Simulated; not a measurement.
# C13H10: single points with varied inputs, part 2 of 2

Gaussian basis; the settings change from run to run. The steps go on from the part before.

## Step 7: PBE0-DH/def2-mTZVPP

This run has charge +1, multiplicity 2.

The input, in.yaml:

```yaml
crystal:
  periodic: [false, false, false]
  atoms:
    - {symbol: C, position_ang: [-3.057560, -1.206848, -1.018142]}
    - {symbol: C, position_ang: [-2.084702, -2.187867, -1.176541]}
    - {symbol: C, position_ang: [-0.764875, -1.937243, -0.832641]}
    - {symbol: C, position_ang: [-0.431474, -0.688728, -0.326979]}
    - {symbol: C, position_ang: [-1.411401, 0.299199, -0.167573]}
    - {symbol: C, position_ang: [-2.725152, 0.044075, -0.511911]}
    - {symbol: C, position_ang: [-0.795973, 1.549320, 0.393240]}
    - {symbol: C, position_ang: [0.650615, 1.172855, 0.540612]}
    - {symbol: C, position_ang: [1.710879, 1.923576, 1.011630]}
    - {symbol: C, position_ang: [2.975864, 1.349472, 1.053938]}
    - {symbol: C, position_ang: [3.173675, 0.040095, 0.629269]}
    - {symbol: C, position_ang: [2.113288, -0.717760, 0.155713]}
    - {symbol: C, position_ang: [0.849634, -0.145926, 0.112972]}
    - {symbol: H, position_ang: [-4.084236, -1.420772, -1.292298]}
    - {symbol: H, position_ang: [-2.362476, -3.157841, -1.572961]}
    - {symbol: H, position_ang: [-0.010440, -2.706016, -0.958261]}
    - {symbol: H, position_ang: [-3.489212, 0.804849, -0.390934]}
    - {symbol: H, position_ang: [-0.928447, 2.405476, -0.277373]}
    - {symbol: H, position_ang: [-1.244344, 1.829991, 1.352642]}
    - {symbol: H, position_ang: [1.563667, 2.945687, 1.344523]}
    - {symbol: H, position_ang: [3.816626, 1.926755, 1.421161]}
    - {symbol: H, position_ang: [4.167452, -0.391119, 0.669497]}
    - {symbol: H, position_ang: [2.273390, -1.738332, -0.174080]}
basis:
  gaussian: {orbitals: def2-mTZVPP}
total_charge: 1
magnetization: {spin_polarized: true, initial_magnetization: 1}
hamiltonian: {xc: {name: PBE0-DH}}
output: {forces: true}
```

Started as:

```sh
> dft run in.yaml --threads 4 --pin off --events-out ev --progress --plain --max-ram 66560MiB --backend cuda --devices 0, --max-vram 37GiB
```

Log (excerpt; [...] marks lines left out):

```text
Functional definition: PBE0-DH
  name "PBE0-DH"
  cite "Brémond & Adamo, J. Chem. Phys. 135, 024106 (2011) doi:10.1063/1.3604569"
  cite "Perdew, Burke & Ernzerhof, Phys. Rev. Lett. 77, 3865 (1996) doi:10.1103/PhysRevLett.77.3865"
[...]
2757 factors; integrals over basis functions are off by at most 1.1e-3 eV
[...]
mean field -13616.27556390 eV, -500.3888975303 hartree, gradient 8.5e-6 eV, S^2 0.822648; 4 other end points of the search recorded, 0 dependent functions left out
13 core orbitals not correlated: weight in the atoms' cores, before any rotation towards them, 1.000 or more for the frozen orbitals, at most 0.000 for the correlated occupied ones
reference -13616.27558830 eV, -500.3888984270 hartree; 31, 30 occupied and 253, 254 virtual orbitals, 2757 factors
second order -58.22306209 eV of doubles, -0.00000000 eV of singles
[...]
Atom 13 at    -4.084236    -1.420772    -1.292298 Å, force     0.106352     0.029126     0.030780 eV/Å
Atom 14 at    -2.362476    -3.157841    -1.572961 Å, force     0.064082     0.127315     0.057353 eV/Å
Atom 15 at    -0.010440    -2.706016    -0.958261 Å, force    -0.126892     0.076462     0.002424 eV/Å
Atom 16 at    -3.489212     0.804849    -0.390934 Å, force     0.118776    -0.110758    -0.016193 eV/Å
Atom 17 at    -0.928447     2.405476    -0.277373 Å, force     0.024544    -0.106284     0.060383 eV/Å
Atom 18 at    -1.244344     1.829991     1.352642 Å, force     0.055354    -0.050094    -0.100104 eV/Å
Atom 19 at     1.563667     2.945687     1.344523 Å, force     0.016612    -0.154032    -0.051330 eV/Å
Atom 20 at     3.816626     1.926755     1.421161 Å, force    -0.092910    -0.055274    -0.037698 eV/Å
Atom 21 at     4.167452    -0.391119     0.669497 Å, force    -0.148203     0.037370    -0.015582 eV/Å
Atom 22 at     2.273390    -1.738332    -0.174080 Å, force     0.017492     0.137610     0.052022 eV/Å
Dipole moment:    -0.013534     0.026416     0.006822 e Å
```

Run time: 15 s. Hardware: 1 × H100 (card shared with other runs) with 4 threads of AMD EPYC 7R13, shared host; peak host memory 2.5 GiB.

Largest force 1.962 eV/Å, ⟨S²⟩ 0.823.

## Step 8: B3LYP/def2-SVPD

Set apart from the defaults: charge -1, multiplicity 2.

in.yaml: that of step 7 with these lines changed.

```diff
@@ -27,6 +27,6 @@
 basis:
-  gaussian: {orbitals: def2-mTZVPP}
-total_charge: 1
+  gaussian: {orbitals: def2-SVPD}
+total_charge: -1
 magnetization: {spin_polarized: true, initial_magnetization: 1}
-hamiltonian: {xc: {name: PBE0-DH}}
+hamiltonian: {xc: {name: B3LYP}}
 output: {forces: true}
```

Launched as before.

Log (excerpt; [...] marks lines left out):

```text
Functional definition: B3LYP
  name "B3LYP"
  cite "Stephens, Devlin, Chabalowski & Frisch, J. Phys. Chem. 98, 11623 (1994) doi:10.1021/j100096a001"
  cite "Becke, Phys. Rev. A 38, 3098 (1988) doi:10.1103/PhysRevA.38.3098"
  cite "Lee, Yang & Parr, Phys. Rev. B 37, 785 (1988) doi:10.1103/PhysRevB.37.785"
  cite "Vosko, Wilk & Nusair, Can. J. Phys. 58, 1200 (1980) doi:10.1139/p80-159"
[...]
2837 factors; their error is unknown
[...]
a density is far from that of the atoms, so the factors are made again for it
3444 factors; integrals over basis functions are off by at most 8.1e-4 eV
mean field -13634.77615476 eV, -501.0687817041 hartree, gradient 2.0e-5 eV, S^2 0.759527; 0 other end points of the search recorded, 0 dependent functions left out
[...]
reference -13634.77655614 eV, -501.0687964545 hartree; 45, 44 occupied and 295, 296 virtual orbitals, 3444 factors
[...]
Atom 13 at    -4.084236    -1.420772    -1.292298 Å, force    -0.325696    -0.095096    -0.096679 eV/Å
Atom 14 at    -2.362476    -3.157841    -1.572961 Å, force    -0.100285    -0.330088    -0.136036 eV/Å
Atom 15 at    -0.010440    -2.706016    -0.958261 Å, force     0.204142    -0.212786    -0.035667 eV/Å
Atom 16 at    -3.489212     0.804849    -0.390934 Å, force    -0.216727     0.266720     0.052313 eV/Å
Atom 17 at    -0.928447     2.405476    -0.277373 Å, force    -0.047478     0.242207    -0.159941 eV/Å
Atom 18 at    -1.244344     1.829991     1.352642 Å, force    -0.126504     0.098301     0.246449 eV/Å
Atom 19 at     1.563667     2.945687     1.344523 Å, force    -0.084529     0.322739     0.097680 eV/Å
Atom 20 at     3.816626     1.926755     1.421161 Å, force     0.289632     0.165628     0.114637 eV/Å
Atom 21 at     4.167452    -0.391119     0.669497 Å, force     0.341914    -0.142726     0.015781 eV/Å
Atom 22 at     2.273390    -1.738332    -0.174080 Å, force     0.047328    -0.279244    -0.089544 eV/Å
Dipole moment:    -0.109665     0.214581     0.054587 e Å
```

It took 21 s on 1 × H100 (card shared with other runs) with 4 threads of AMD EPYC 7R13, shared host.

Largest force 2.504 eV/Å, ⟨S²⟩ 0.760.

## Step 9: B3LYP/pcseg-2

Options: multiplicity 3, D3(BJ) with three-body dispersion, the search for lower states set to full.

in.yaml: that of step 8 with these lines changed.

```diff
@@ -27,6 +27,5 @@
 basis:
-  gaussian: {orbitals: def2-SVPD}
-total_charge: -1
-magnetization: {spin_polarized: true, initial_magnetization: 1}
-hamiltonian: {xc: {name: B3LYP}}
-output: {forces: true}
+  gaussian: {orbitals: pcseg-2}
+magnetization: {spin_polarized: true, initial_magnetization: 2}
+hamiltonian: {xc: {name: B3LYP}, dispersion: d3bjatm}
+scf: {lower_state_search: full}
```

Same command.

Log (excerpt; [...] marks lines left out):

```text
Functional definition: B3LYP
  name "B3LYP"
  cite "Stephens, Devlin, Chabalowski & Frisch, J. Phys. Chem. 98, 11623 (1994) doi:10.1021/j100096a001"
  cite "Becke, Phys. Rev. A 38, 3098 (1988) doi:10.1103/PhysRevA.38.3098"
  cite "Lee, Yang & Parr, Phys. Rev. B 37, 785 (1988) doi:10.1103/PhysRevB.37.785"
  cite "Vosko, Wilk & Nusair, Can. J. Phys. 58, 1200 (1980) doi:10.1139/p80-159"
[...]
2600 factors; their error is unknown
[...]
mean field -13645.83512162 eV, -501.4751912403 hartree, gradient 2.5e-5 eV, S^2 2.026452; 16 other end points of the search recorded, 0 dependent functions left out
reference -13645.83553053 eV, -501.4752062675 hartree; 45, 43 occupied and 485, 487 virtual orbitals, 2600 factors
Total energy: -13647.19269886 eV, -501.5250812837 hartree
```

Wall time 73 s (1 × H100 (card shared with other runs) with 4 threads of AMD EPYC 7R13, shared host).

⟨S²⟩ 2.026.

## Step 10: wB97/aug-cc-pVTZ

This run has a point charge of 0.50 e beside it, relativity set to scalar.

in.yaml: that of step 9 with these lines changed.

```diff
@@ -27,5 +27,4 @@
 basis:
-  gaussian: {orbitals: pcseg-2}
-magnetization: {spin_polarized: true, initial_magnetization: 2}
-hamiltonian: {xc: {name: B3LYP}, dispersion: d3bjatm}
-scf: {lower_state_search: full}
+  gaussian: {orbitals: aug-cc-pVTZ, point_charges: [{charge: 0.50, position_ang: [6.680, 0.595, -0.301]}]}
+hamiltonian: {xc: {name: wB97}, pseudopotentials: {relativity: scalar}}
+output: {forces: true}
```

Same command.

Log (excerpt; [...] marks lines left out):

```text
Functional definition: wB97
  name "wB97"
  cite "Chai & Head-Gordon, J. Chem. Phys. 128, 084106 (2008) doi:10.1063/1.2834918"
  cite "Becke, J. Chem. Phys. 107, 8554 (1997) doi:10.1063/1.475007"
[...]
  # The coefficients of nought are those of the uniform gas.
[...]
      + integral(e_c_pw_opposite_spin*poly(b97_u_opposite, 1, cos1, cos2, cos3, cos4))
3201 factors; their error is unknown
1727 factors; integrals over basis functions are off by at most 4.0e-5 eV
[...]
mean field -13651.02690954 eV, -501.6659859272 hartree, gradient 3.9e-5 eV, S^2 0.000000; 0 other end points of the search recorded, 0 dependent functions left out
[...]
reference -13651.02688267 eV, -501.6659849397 hartree; 44, 44 occupied and 784, 784 virtual orbitals, 3201 factors
Total energy: -13651.02688267 eV, -501.6659849397 hartree
Relativity: scalar
[...]
Atom 13 at    -4.084236    -1.420772    -1.292298 Å, force    -0.005479    -0.002361    -0.001053 eV/Å
Atom 14 at    -2.362476    -3.157841    -1.572961 Å, force    -0.002413    -0.004149    -0.000723 eV/Å
Atom 15 at    -0.010440    -2.706016    -0.958261 Å, force     0.022775    -0.029598    -0.002557 eV/Å
Atom 16 at    -3.489212     0.804849    -0.390934 Å, force    -0.005716     0.007116     0.002358 eV/Å
Atom 17 at    -0.928447     2.405476    -0.277373 Å, force     0.026076    -0.043229     0.020189 eV/Å
Atom 18 at    -1.244344     1.829991     1.352642 Å, force     0.038466    -0.027022    -0.032455 eV/Å
Atom 19 at     1.563667     2.945687     1.344523 Å, force    -0.001539     0.004142     0.006414 eV/Å
Atom 20 at     3.816626     1.926755     1.421161 Å, force     0.004248     0.054794     0.062922 eV/Å
Atom 21 at     4.167452    -0.391119     0.669497 Å, force     0.058617    -0.119948     0.068614 eV/Å
Atom 22 at     2.273390    -1.738332    -0.174080 Å, force    -0.019394    -0.034585    -0.007343 eV/Å
Dipole moment:    -0.460763     0.066970     0.008256 e Å
```

It took 18 s on 1 × H100 (card shared with other runs) with 4 threads of AMD EPYC 7R13, shared host; peak host memory 1.9 GiB.

Largest force 0.455 eV/Å, dipole 2.24 D.

## Step 11: The runs in one table

```tsv
level	charge	multiplicity	geometry	functions	energy (eV)	time
CAM-B3LYP/def2-SVP	0	1	relaxed	232	-13627.261	7.5 s
LC-wPBE/aug-pcseg-2	0	1	relaxed	828	-13638.960	33 s
BLYP/def2-TZVPP	0	1	shaken	543	-13641.517	8.5 s
rPW86-PBE/aug-pcseg-2	0	3	relaxed	828	-13677.492	26 s
r2SCANh/cc-pVDZ	1	2	shaken	232	-13605.946	76 s
PBE0-DH/def2-mTZVPP	1	2	relaxed	297	-13623.553	15 s
B3LYP/def2-SVPD	-1	2	relaxed	340	-13634.777	21 s
B3LYP/pcseg-2	0	3	relaxed	530	-13647.193	73 s
wB97/aug-cc-pVTZ	0	1	relaxed, point charge	828	-13651.027	18 s
```

## Step 12: Summary of results

The summary covers parts 1 to 2.

| quantity | value |
| --- | --- |
| runs | 9 |
| quickest | CAM-B3LYP/def2-SVP, 7.5 s |
| slowest | r2SCANh/cc-pVDZ, 76 s |
| spread of total energies, same state and geometry | 11.7 eV |
| dipole, same state and geometry | 0.53 to 0.55 D |

**Reading.** r2SCANh/cc-pVDZ took 10 times as long as CAM-B3LYP/def2-SVP. The jobs differ in tasks and options as well as level. Total energies at one charge and spin differ by 12 eV between levels, so only differences within one level mean anything. At the PBE0-D4/def2-TZVP geometry and in the same state, the sound runs without point charges leave forces up to 0.52 eV/Å (LC-wPBE/aug-pcseg-2), against 9.2 eV/Å where the atoms were moved.
